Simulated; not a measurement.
# CdTe: interstitial F, part 2 of 4

Aim: put interstitial F into a supercell of CdTe (P6_3mc host), relax it, and see where its spin, its levels and any extra charge sit.

DFT PBE, scalar-relativistic, plane waves, PAW. Earlier steps stand in the parts before.

### Step 3. Relaxing the defect cell


input.yaml, as its differences from that of step 2:

```diff
@@ -20,3 +20,3 @@
     - { symbol: Cd, position: [0.750182, 0.583515, 0.833333] }
-    - { symbol: Cd, position: [0.91685, 0.250183, 0.666667] }
+    - { symbol: Cd, position: [0.9248748147, 0.2554692813, 0.6715772868], spin: 0.5 }
     - { symbol: Cd, position: [0.41685, 0.750183, 0.666667] }
@@ -32,6 +32,6 @@
     - { symbol: Te, position: [0.52065, 0.687317, 0.833333] }
-    - { symbol: Te, position: [0.687318, 0.353985, 0.666667] }
+    - { symbol: Te, position: [0.6877256511, 0.3504683789, 0.6663646193], spin: 0.5 }
     - { symbol: Te, position: [0.187318, 0.853985, 0.666667] }
     - { symbol: Te, position: [0.353984, 0.520651, 0.5] }
-    - { symbol: Te, position: [0.853984, 0.020651, 0.5] }
+    - { symbol: Te, position: [0.8572062612, 0.025865797, 0.5017491793], spin: 0.5 }
     - { symbol: Te, position: [0.02065, 0.687317, 0.333333] }
@@ -54,2 +54,5 @@
     - { symbol: Te, position: [0.270651, 0.603984, 0.0] }
+    - { symbol: F, position: [0.7485919836, 0.1684888232, 0.5855982344], spin: 0.5 }
+magnetization:
+  spin_polarized: true
 basis:
@@ -67,5 +70,10 @@
   stress: false
-  eigenvalues: true
+  eigenvalues: false
   bader: false
-  write_density: true
+  write_density: false
   volumetric_format: npy
+  populations: true
+relax:
+  adjacent_minimum: "off"
+  max_steps: 30
+  f_tol: 0.05
```

The run is started by

```bash
$ dft run input.yaml --threads 8 --pin off --max-ram 16384MiB --backend cpu --events-out ev --progress --plain --runs-dir out
```

Log:

```text
settings of this run that can trade accuracy for cost: output.eigenvalues: false. Do not mix this run's numbers with those of runs without the same settings; the input reference describes each key
Warning: RAYON_NUM_THREADS=8 ignored (pool sized by the plan → 8); use --threads N
Engine: dft, x86_64-unknown-linux-gnu
Pseudopotentials: kind: paw
Pseudopotential: Cd, paw, valence charge 20, recommended cutoff 420 eV (normal), Cd.paw
Pseudopotential: Te, paw, valence charge 16, recommended cutoff 420 eV (normal), Te.paw
Pseudopotential: F, paw, valence charge 7, recommended cutoff 420 eV (normal), F.paw
Functional definition: PBE
  parameter kappa = 0.804
  parameter beta = 0.06672455060314922
  exchange = pbe_x(kappa = kappa, mu = beta*pi^2/3)
  correlation = pbe_c(beta = beta)
Crystal: 49 atoms, lattice volume = 1696.052 Å³
Basis set: ecut = 420 eV, 33185 PW (Γ), exchange–correlation on 150×150×216 points (8 copies of the dense FFT grid, shifted against one another)
Bands: 524, of which v1, the nominal top of the filled ones, is band 436 counted from 1 (435 counted from 0)
Symmetry: 1 space group operations
Space group: P1 (ITA 1), of the structure as read, at distance tolerance 1.2e-4 Å
Magnetic group: BNS 1.1 (UNI 1), of the structure as read, at distance tolerance 1.2e-4 Å
k-points: 1
Non-local potential: Cd, projectors of the file, l = 0: 3, l = 1: 2, l = 2: 2, l = 3: 1
Non-local potential: Te, projectors of the file, l = 0: 2, l = 1: 2, l = 2: 2, l = 3: 2
Non-local potential: F, projectors of the file, l = 0: 2, l = 1: 2, l = 2: 1
PAW form: soft (Blöchl's): semilocal exchange-correlation on the pseudo side does not see the compensation charge
PAW one-centre angular grid: Cd, 590 points (default); XC on 64 Gauss nodes
PAW one-centre angular grid: Te, 590 points (default); XC on 64 Gauss nodes
PAW one-centre angular grid: F, 110 points (default); XC on 64 Gauss nodes
Initial density: superposition of atomic densities (chi_scale 0.1, normalization cell, long waves kept (reshape's long-wave potential 0.97 eV rms))
Starting moments: Σ|m| = 2 μB on 4 of 49 sites
Initial wavefunctions: pseudopotential atomic-orbital guess
Functional: x = pbe(κ = 0.804, μ = 0.2195149727645171), c = pbe(β = 0.06672455060314922)
SCF iter   1: F=—  HF=-366513.902647 eV  |F-HF|=—  |Δ(HF+E_count)|=         —  Δρ=6.18e-2 (↑6.18e-2 ↓5.27e-2)  dr2=5.09e2  dr2_m=8.38e-1  M=0.050 μB ∫|m|=0.255 μB  β_m=0.30  ethr=3.10e-3  ⟨swp⟩=6.0  Hψ=3758  notcnv=0  defer=93
preconditioner: auto → Resta (q_TF=auto, 2.441 Å⁻¹)  ε∞=4.1  [insulator: Δε(μ)=0.347 eV  Ē_g=10.735 eV  σ=0.050 eV  W_gap=0.72  n_scr=420 (ndim 8)  ℏωp=18.9 eV  f_vac=0.168  D(μ)=40.03/eV (n_scr^D=260)  ε∞_Penn≈4.1]
spin=Collinear: Resta preconditioning applied to the charge; magnetization (m = ρ↑ − ρ↓) channel mixes plain (no charge-response kernel on spin).
SCF iter   2: F=—  HF=-366459.006835 eV  |F-HF|=—  |Δ(HF+E_count)|=    5.49e1  Δρ=2.37e-2 (↑1.97e-2 ↓2.37e-2)  dr2=2.23e1  dr2_m=3.61e-1  M=0.730 μB ∫|m|=0.785 μB  β_m=0.30  ethr=3.10e-3  ⟨swp⟩=4.5  Hψ=3176  notcnv=0  defer=156
SCF iter   3: F=—  HF=-366454.482582 eV  |F-HF|=—  |Δ(HF+E_count)|=    4.52e0  Δρ=1.19e-2 (↑1.03e-2 ↓1.19e-2)  dr2=7.37e0  dr2_m=1.60e-1  M=0.900 μB ∫|m|=0.952 μB  β_m=0.30  ethr=2.56e-3  ⟨swp⟩=3.0  Hψ=1662  notcnv=0  defer=164
SCF iter   4: F=—  HF=-366453.213521 eV  |F-HF|=—  |Δ(HF+E_count)|=    1.27e0  Δρ=1.07e-2 (↑1.07e-2 ↓8.28e-3)  dr2=5.61e0  dr2_m=1.08e-1  M=0.192 μB ∫|m|=0.260 μB  β_m=0.30  ethr=8.46e-4  ⟨swp⟩=4.5  Hψ=2115  notcnv=0  defer=163
SCF iter   5: F=—  HF=-366453.153854 eV  |F-HF|=—  |Δ(HF+E_count)|=   5.97e-2  Δρ=7.15e-3 (↑5.40e-3 ↓7.15e-3)  dr2=2.91e0  dr2_m=5.06e-2  M=0.640 μB ∫|m|=0.691 μB  β_m=0.30  ethr=6.44e-4  ⟨swp⟩=4.0  Hψ=2088  notcnv=0  defer=156
SCF iter   6: F=—  HF=-366452.851642 eV  |F-HF|=—  |Δ(HF+E_count)|=   3.02e-1  Δρ=4.22e-3 (↑3.69e-3 ↓4.22e-3)  dr2=1.19e0  dr2_m=2.17e-2  M=0.751 μB ∫|m|=0.803 μB  β_m=0.30  ethr=3.34e-4  ⟨swp⟩=2.0  Hψ=1658  notcnv=0  defer=164
SCF iter   7: F=—  HF=-366452.681245 eV  |F-HF|=—  |Δ(HF+E_count)|=   1.70e-1  Δρ=1.65e-3 (↑1.65e-3 ↓9.57e-4)  dr2=6.85e-2  dr2_m=1.53e-2  M=0.882 μB ∫|m|=0.938 μB  β_m=0.30  ethr=1.36e-4  ⟨swp⟩=3.0  Hψ=1670  notcnv=0  defer=164
SCF iter   8: F=—  HF=-366452.687319 eV  |F-HF|=—  |Δ(HF+E_count)|=   6.07e-3  Δρ=1.26e-3 (↑1.26e-3 ↓7.21e-4)  dr2=2.65e-2  dr2_m=1.07e-2  M=0.941 μB ∫|m|=1.006 μB  β_m=0.30  ethr=7.87e-6  ⟨swp⟩=2.0  Hψ=1498  notcnv=0  defer=164
SCF iter   9: F=—  HF=-366452.692950 eV  |F-HF|=—  |Δ(HF+E_count)|=   5.63e-3  Δρ=7.86e-4 (↑7.03e-4 ↓7.86e-4)  dr2=1.24e-3  dr2_m=8.44e-3  M=0.974 μB ∫|m|=1.047 μB  β_m=0.30  ethr=3.05e-6  ⟨swp⟩=3.0  Hψ=1594  notcnv=0  defer=164
SCF iter  10: F=—  HF=-366452.697329 eV  |F-HF|=—  |Δ(HF+E_count)|=   4.38e-3  Δρ=6.19e-4 (↑5.51e-4 ↓6.19e-4)  dr2=4.87e-4  dr2_m=5.19e-3  M=0.987 μB ∫|m|=1.069 μB  β_m=0.30  ethr=1.42e-7  ⟨swp⟩=4.0  Hψ=2012  notcnv=0  defer=156
SCF iter  11: F=—  HF=-366452.699812 eV  |F-HF|=—  |Δ(HF+E_count)|=   2.48e-3  Δρ=4.51e-4 (↑4.38e-4 ↓4.51e-4)  dr2=1.11e-4  dr2_m=3.05e-3  M=0.993 μB ∫|m|=1.082 μB  β_m=0.30  ethr=5.60e-8  ⟨swp⟩=3.5  Hψ=1875  notcnv=0  defer=156
Mixer restart at iter 11: flushing history
spin-set hold released at iteration 11 (site moments contracting): the magnetisation degrees of freedom join the quasi-Newton model from the next iteration; the mixer history was flushed
SCF iter  12: F=—  HF=-366452.701106 eV  |F-HF|=—  |Δ(HF+E_count)|=   1.29e-3  Δρ=3.55e-4 (↑3.29e-4 ↓3.55e-4)  dr2=8.83e-5  dr2_m=1.81e-3  M=0.996 μB ∫|m|=1.090 μB  β_m=0.65  ethr=1.27e-8  ⟨swp⟩=3.0  Hψ=2010  notcnv=0  defer=156
SCF iter  13: F=—  HF=-366452.703048 eV  |F-HF|=—  |Δ(HF+E_count)|=   1.94e-3  Δρ=4.33e-5 (↑4.33e-5 ↓3.01e-5)  dr2=4.98e-5  dr2_m=5.43e-6  M=0.999 μB ∫|m|=1.114 μB  β_m=0.63  ethr=7.18e-9  ⟨swp⟩=2.0  Hψ=3881  notcnv=0
SCF iter  14: F=—  HF=-366452.703049 eV  |F-HF|=—  |Δ(HF+E_count)|=   8.21e-7  Δρ=2.32e-5 (↑9.72e-6 ↓2.32e-5)  dr2=1.44e-5  dr2_m=2.26e-6  M=0.999 μB ∫|m|=1.115 μB  β_m=0.66  ethr=5.72e-9  ⟨swp⟩=4.5  Hψ=2760  notcnv=0
SCF iter  15: F=-366452.703055 eV  HF=-366452.703053 eV  |F-HF|=2.03e-6  |Δ(HF+E_count)|=   4.17e-6  Δρ=8.07e-6 (↑5.88e-6 ↓8.07e-6)  dr2=2.94e-6  dr2_m=5.41e-7  M=0.999 μB ∫|m|=1.115 μB  ethr=1.66e-9  ⟨swp⟩=3.5  Hψ=2439  notcnv=0
SCF 1 converged in 15 iterations: F = -366452.703055 eV  dr2 = 2.94e-6
relax step   1: F+E_penalty+E_count = -366452.70305510 eV  Δ(F+E_penalty+E_count) = +0.000e0 eV  max|allowed force component| = 3.265e0 eV/Å  Δτ_max = 0.0000 Å  (15 SCF iters, dr2 threshold 6.25e-5 eV, accepted)
[... 15 lines left out ...]
relax step   2: F+E_penalty+E_count = -366453.56641687 eV  Δ(F+E_penalty+E_count) = -8.634e-1 eV  max|allowed force component| = 8.980e-1 eV/Å  Δτ_max = 0.1949 Å  (7 SCF iters, dr2 threshold 1.00e-4 eV, accepted)
[... 40 lines left out ...]
relax step   5: F+E_penalty+E_count = -366453.91607972 eV  Δ(F+E_penalty+E_count) = -6.409e-2 eV  max|allowed force component| = 1.447e-1 eV/Å  Δτ_max = 0.1934 Å  (11 SCF iters, dr2 threshold 8.44e-6 eV, accepted)
[... 72 lines left out ...]
relax step  10: F+E_penalty+E_count = -366454.26255712 eV  Δ(F+E_penalty+E_count) = -6.643e-2 eV  max|allowed force component| = 1.263e-1 eV/Å  Δτ_max = 0.2000 Å  (7 SCF iters, dr2 threshold 6.15e-6 eV, accepted)
[... 59 lines left out ...]
relax step  15: F+E_penalty+E_count = -366454.50117982 eV  Δ(F+E_penalty+E_count) = -1.015e-2 eV  max|allowed force component| = 4.856e-2 eV/Å  Δτ_max = 0.0718 Å  (8 SCF iters, accepted)
[... 25 lines left out ...]
relax step  17: F+E_penalty+E_count = -366454.50494215 eV  Δ(F+E_penalty+E_count) = -2.290e-3 eV  max|allowed force component| = 1.475e-2 eV/Å  Δτ_max = 0.0401 Å  (8 SCF iters, accepted)
SCF converged after 8 iterations
Magnetization: -0.0000 μB (435.5000 up, 435.5000 down)
Absolute magnetization: 0.0000 μB (∫|ρ↑−ρ↓|, with the PAW one-centre terms)
Spin contamination: 0.0000 ħ² per cell (⟨S²⟩ above its minimum at these occupations)
Per-site moments (μB) at R_I (Å): [(-4.4879450501906096e-8, 1.1646300314870277), (-5.1202398462141e-8, 1.1599100506253965), (-6.132785507967775e-8, 0.9826417658541067), (-5.7372714044233154e-8, 1.1692242713719554), (-5.636669438939029e-8, 1.1591660521216143), (-6.008651358343012e-8, 0.9904901672853911), (-5.2822493705460764e-8, 1.1690394819317425), (-6.056975295255931e-8, 0.9820736692951495), (-4.146845077006883e-8, 1.165003699232302), (-4.520463691443895e-8, 1.1610368109574158), (-4.650247390752972e-8, 1.1703339954611662), (-4.530074034970382e-8, 1.17194738407672), (-3.574037163558251e-8, 1.1669751091456186), (-5.7842097594085123e-8, 1.1667860860656207), (-1.3556748000147782e-8, 1.1648357003419885), (-4.535562852176918e-8, 1.166284826973257), (-4.040773932303684e-8, 1.1660881420192222), (-6.350421879379613e-8, 1.1619762031611702), (-4.677648134915197e-8, 1.1663159066448037), (-3.773550940392376e-8, 1.164221110222192), (-3.45476032500024e-8, 1.1660852136114936), (-4.6163972578894086e-8, 1.1663485738069228), (-4.1267002870653436e-8, 1.1679565049476381), (-3.6954475160984895e-8, 1.1682245927635782), (-5.899424545238598e-7, 1.174028241865112), (-6.687458367701975e-7, 1.1667860860656207), (-9.01162928577208e-7, 1.1648357003419885), (-7.837216884177388e-7, 1.166284826973257), (-7.800309897061808e-7, 1.169577707776029), (-9.809146175954084e-7, 1.1619762031611702), (-7.95385757985601e-7, 1.1663159066448037), (-7.315714434162091e-7, 1.164221110222192), (-6.91003541824617e-7, 1.1732915965686521), (-6.615434111054732e-7, 1.1663485738069228), (-7.131023293848654e-7, 1.1679565049476381), (-7.153083202840455e-7, 1.1682245927635782), (-9.55260993902486e-7, 1.1599100506253965), (-7.845211812849624e-7, 1.1647286063412468), (-5.272378048179644e-7, 1.1692242713719554), (-8.274814801816916e-7, 1.1646300314870277), (-9.317432494689211e-7, 1.1660881420192222), (-9.197253179809413e-7, 1.1591660521216143), (-8.207298455765005e-7, 1.1654143857939854), (-8.176857430424468e-7, 1.169483642061327), (-9.387188108267829e-7, 1.1610368109574158), (-7.848659653600697e-7, 1.165003699232302), (-7.975990112072659e-7, 1.1730741331077763), (-8.012218361873083e-7, 1.173201052208785), (-2.310094071349876e-8, 0.9820736692951495)]
Free energy (F): -366454.504942 eV
Harris-Foulkes:  -366454.504942 eV  (|F-HF|=1.58e-8)
Internal energy: -366454.459041 eV  (E = F + TS)
E sigma→0 (E₀):  -366454.481991 eV
Entropy (-TS):   -0.045902 eV (-0.937 meV/atom)
Fermi energy:    7.011846 eV
--- Per-component energies (eV) ---
  E_band       = -19310.514640
  E_kinetic    = 16644.703329
  E_local      = -132984.899287  (includes V_loc(G=0)·N_el)
  E_nonlocal   = -6565.843617
  E_hartree    = 66836.375695
  E_xc         = -7295.063991
  E_vxc        = -7908.185716  (∫ρ·V_xc dr)
  E_paw        = -210106.984731  (= ΣΔE_a)
  E_vpaw       = -22169.039123  (= ΣTr[D̂ρ^β])
  E_aug_tail   = -0.001938  (compensation charges beyond the density's cutoff)
  E_ewald      = -92982.744499
  E_smearing   = -0.045902  (= −TS)
  E_closure    = 0.000000  (closes the sum)
  Σ components = -366454.504942   (vs F -366454.504942, Δ=0.00e0)
--- Forces (eV/Å), atoms counted from 1 ---
  atom   1  Cd     0.00157907    -0.00828061     0.00392408
  atom   2  Cd    -0.00761589     0.01108785     0.00431792
  atom   3  Cd     0.00695722    -0.00759729     0.00500453
  atom   4  Cd    -0.00323160     0.00469798    -0.00003151
  atom   5  Cd    -0.00383296    -0.00906666    -0.00386237
  atom   6  Cd    -0.00494355    -0.00392636     0.00556527
  atom   7  Cd     0.00178337    -0.00068352    -0.00427472
  atom   8  Cd     0.00544160    -0.00122065     0.00410975
  atom   9  Cd     0.00590602     0.00205600    -0.00421994
  atom  10  Cd    -0.00200292     0.00281149     0.00065416
  atom  11  Cd     0.00341221     0.00358855    -0.00041103
  atom  12  Cd     0.00688388     0.01474978    -0.00123615
  atom  13  Cd     0.00174670     0.00251116     0.00030178
  atom  14  Cd    -0.00336614     0.00158801     0.00048281
  atom  15  Cd    -0.00378612     0.00703292    -0.00033439
  atom  16  Cd     0.00080120     0.00579836     0.00336571
  atom  17  Cd    -0.00273776    -0.00073298    -0.00459546
  atom  18  Cd    -0.00119687     0.00231470    -0.00003375
  atom  19  Cd    -0.00203648    -0.00132851    -0.00152606
  atom  20  Cd     0.00197495     0.00104968    -0.00193709
  atom  21  Cd    -0.00194054    -0.00387550    -0.01058542
  atom  22  Cd     0.00353471    -0.00087203    -0.00024421
  atom  23  Cd     0.00354556     0.00255970    -0.00225387
  atom  24  Cd    -0.00236339    -0.00128532     0.00118434
  atom  25  Te     0.00186965    -0.00326525    -0.00866346
  atom  26  Te    -0.00249174    -0.00934903    -0.00508913
  atom  27  Te    -0.00364661    -0.00714204    -0.00034060
  atom  28  Te     0.00071979    -0.00226748     0.00738093
  atom  29  Te    -0.00406302     0.00148527     0.00516047
  atom  30  Te     0.01197022    -0.00457880    -0.00804223
  atom  31  Te     0.00220441     0.00670294     0.00876506
  atom  32  Te    -0.00383750     0.01153521     0.00486201
  atom  33  Te     0.00392882    -0.00552140     0.00289480
  atom  34  Te    -0.00241232     0.00013752    -0.00445643
  atom  35  Te     0.00045836    -0.00190103     0.00338363
  atom  36  Te     0.00349511     0.00123414     0.00501898
  atom  37  Te     0.00204485    -0.01368583    -0.00041330
  atom  38  Te    -0.00328426    -0.00639454     0.00331622
  atom  39  Te     0.01047454    -0.00315722     0.00259565
  atom  40  Te     0.00073532     0.00804177    -0.00770419
  atom  41  Te     0.00627724    -0.00350330     0.00175407
  atom  42  Te    -0.01045840     0.00874940    -0.00526839
  atom  43  Te    -0.00435806     0.00716155    -0.00611030
  atom  44  Te    -0.00490352     0.00447501    -0.00105157
  atom  45  Te    -0.00153670     0.00109581     0.00856109
  atom  46  Te    -0.01256681     0.00000158    -0.00129457
  atom  47  Te     0.00430882    -0.00711343     0.00159433
  atom  48  Te     0.00003102    -0.00485009    -0.00407515
  atom  49  F      0.00052400    -0.00084270     0.00385267
  max |Σ_I F_I| component: 2.48e-5 eV/Å
--- Relaxed structure (17 steps of the walk, 17 accepted, 0 SCFs on fresh bases) ---
  F+E_penalty+E_count = -366454.50494215 eV   max|allowed force component| = 1.475e-2 eV/Å
  atoms:
    - { symbol: Cd, position: [0.8452851824732044, 0.0035664933903079227, 0.8394616105998786] }
    - { symbol: Cd, position: [0.34014271856644096, 0.49109568527982367, 0.8342944522766962] }
    - { symbol: Cd, position: [0.5112013970998405, 0.15118755233326384, 0.643913720754774] }
    - { symbol: Cd, position: [-0.0035772644800858423, 0.6673269197933561, 0.6656492496398383] }
    - { symbol: Cd, position: [0.16634834705706977, 0.3410301958311091, 0.501604078138308] }
    - { symbol: Cd, position: [0.6503769611487967, 0.8637502603885214, 0.5019113521742559] }
    - { symbol: Cd, position: [0.833011263904322, 0.5041854450735523, 0.33833531940608225] }
    - { symbol: Cd, position: [0.36900870111472883, 0.008362683369301377, 0.3597592767492904] }
    - { symbol: Cd, position: [0.5078139275771998, 0.6657461752102884, 0.16401155267174505] }
    - { symbol: Cd, position: [0.007534880209637956, 0.15885543909929523, 0.16933449450056853] }
    - { symbol: Cd, position: [0.1734312321686588, 0.8370681578282173, 0.006489724954251624] }
    - { symbol: Cd, position: [0.669252504404209, 0.3324640738310771, -0.0024348118469284807] }
    - { symbol: Cd, position: [0.25865348594553883, 0.09214764843146223, 0.8344765275883399] }
    - { symbol: Cd, position: [0.7540812066105687, 0.5900669262604562, 0.8379631174634279] }
    - { symbol: Cd, position: [0.9175686598913817, 0.2541268614465411, 0.6656319203991276] }
    - { symbol: Cd, position: [0.41511486680352305, 0.7472278260494735, 0.6699723475731734] }
    - { symbol: Cd, position: [0.5955021162225084, 0.4246270804824741, 0.5016039530539439] }
    - { symbol: Cd, position: [0.08500609940609813, 0.9133313223666699, 0.5021285251634657] }
    - { symbol: Cd, position: [0.2471116171332555, 0.5790781044666642, 0.33369603780015716] }
    - { symbol: Cd, position: [0.7539358913125099, 0.09064660033144509, 0.33844074840606] }
    - { symbol: Cd, position: [0.9259398536755401, 0.759781115225828, 0.16939121521945127] }
    - { symbol: Cd, position: [0.4181322278050598, 0.25430997621677853, 0.16596470197248328] }
    - { symbol: Cd, position: [0.5866428511383013, 0.9210885889644231, 0.0026209690086392012] }
    - { symbol: Cd, position: [0.08611119194628775, 0.4204448971882264, 0.001014993521286131] }
    - { symbol: Te, position: [0.02610309200423344, 0.19121611967518182, 0.833712374861041] }
    - { symbol: Te, position: [0.5227029736389477, 0.6875893808387019, 0.8378710224442034] }
    - { symbol: Te, position: [0.694099606122979, 0.3642089604470369, 0.670254190329014] }
    - { symbol: Te, position: [0.1889121682038956, 0.8548385665562294, 0.6703158914186946] }
    - { symbol: Te, position: [0.35955591276162313, 0.520720437249611, 0.5018234606614416] }
    - { symbol: Te, position: [0.8606797996362855, 0.02275803094287776, 0.5019934689693769] }
    - { symbol: Te, position: [0.020888161622423657, 0.6868123681176072, 0.3337229281549222] }
    - { symbol: Te, position: [0.5254278981906906, 0.1952096099983299, 0.33332908204675044] }
    - { symbol: Te, position: [0.6940484467222584, 0.8594652804943816, 0.1700770671177966] }
    - { symbol: Te, position: [0.18663692628371908, 0.3514901190376699, 0.16564075633628675] }
    - { symbol: Te, position: [0.3564724596333525, 0.023021722187812788, 3.927543196413641e-5] }
    - { symbol: Te, position: [0.8585230624772828, 0.5249135364933815, 0.0039181697564484586] }
    - { symbol: Te, position: [0.4478505109122321, 0.26448529082844086, 0.8247416021146173] }
    - { symbol: Te, position: [0.9448411389712351, 0.7733578418882477, 0.8382938880843698] }
    - { symbol: Te, position: [0.10742761200586487, 0.4432214409414043, 0.6700731764902939] }
    - { symbol: Te, position: [0.6096924496024083, 0.9332849744733891, 0.6786773963014695] }
    - { symbol: Te, position: [0.7683180614176457, 0.6229921008389812, 0.5019257628928058] }
    - { symbol: Te, position: [0.25956366505516143, 0.10959183043513071, 0.5018841234428492] }
    - { symbol: Te, position: [0.4333405748840523, 0.7560190595797377, 0.3251062350946363] }
    - { symbol: Te, position: [0.939139549654499, 0.2750143893446182, 0.33350155033465917] }
    - { symbol: Te, position: [0.12478729368056635, 0.9415615701418181, 0.17903670747649053] }
    - { symbol: Te, position: [0.6087907947317087, 0.4368383682888648, 0.1654666794870923] }
    - { symbol: Te, position: [0.7772056157736793, 0.10638742863486633, 0.0040253671615375075] }
    - { symbol: Te, position: [0.27513707160179623, 0.6043747672510259, -0.0005087860950079709] }
    - { symbol: F, position: [0.556471945876865, 0.05458405685609929, 0.5017988522979312] }
--- Löwdin populations: 49 sites ---
  site symbol       q [e]    m [muB]
     0     Cd     18.8505     0.0000
     1     Cd     18.8545     0.0000
     2     Cd     18.8047     0.0000
     3     Cd     18.8541     0.0000
     4     Cd     18.8492     0.0000
     5     Cd     18.8048     0.0000
     6     Cd     18.8544     0.0000
     7     Cd     18.8046     0.0000
     8     Cd     18.8506     0.0000
     9     Cd     18.8546     0.0000
    10     Cd     18.8554     0.0000
    11     Cd     18.8553     0.0000
    12     Cd     18.8577     0.0000
    13     Cd     18.8528     0.0000
    14     Cd     18.8518     0.0000
    15     Cd     18.8494     0.0000
    16     Cd     18.8554     0.0000
    17     Cd     18.8453     0.0000
    18     Cd     18.8495     0.0000
    19     Cd     18.8520     0.0000
    20     Cd     18.8577     0.0000
    21     Cd     18.8529     0.0000
    22     Cd     18.8529     0.0000
    23     Cd     18.8529     0.0000
    24     Te     16.9148    -0.0000
    25     Te     16.9180    -0.0000
    26     Te     16.8859    -0.0000
    27     Te     16.9129    -0.0000
    28     Te     16.9116    -0.0000
    29     Te     16.8869    -0.0000
    30     Te     16.9131    -0.0000
    31     Te     16.8853    -0.0000
    32     Te     16.9149    -0.0000
    33     Te     16.9179    -0.0000
    34     Te     16.9162    -0.0000
    35     Te     16.9160    -0.0000
    36     Te     16.8853    -0.0000
    37     Te     16.9120    -0.0000
    38     Te     16.9153    -0.0000
    39     Te     16.9006    -0.0000
    40     Te     16.8890    -0.0000
    41     Te     16.9038    -0.0000
    42     Te     16.9007    -0.0000
    43     Te     16.9150    -0.0000
    44     Te     16.8853    -0.0000
    45     Te     16.9118    -0.0000
    46     Te     16.9117    -0.0000
    47     Te     16.9116    -0.0000
    48      F      7.7586    -0.0000
  spilling = 0.005950 (of n_electrons = 871.000000)
settings of this run that can trade accuracy for cost: output.eigenvalues: false. Do not mix this run's numbers with those of runs without the same settings; the input reference describes each key
```

Wall time 4.2 min (8 threads of Intel Xeon Platinum 8488C (Sapphire Rapids), shared host); peak memory 4.4 GiB.

```csv
step,energy from step 1 (eV),largest force component (eV/Å)
1,0.000,3.265
2,-0.863,0.898
3,-1.069,0.314
4,-1.149,0.262
5,-1.213,0.145
6,-1.269,0.150
7,-1.342,0.198
8,-1.417,0.199
9,-1.493,0.125
10,-1.560,0.126
11,-1.602,0.304
12,-1.670,0.154
13,-1.735,0.148
14,-1.788,0.061
15,-1.798,0.049
16,-1.800,0.058
17,-1.802,0.015
```

(Part 2 of 4 ends here.)
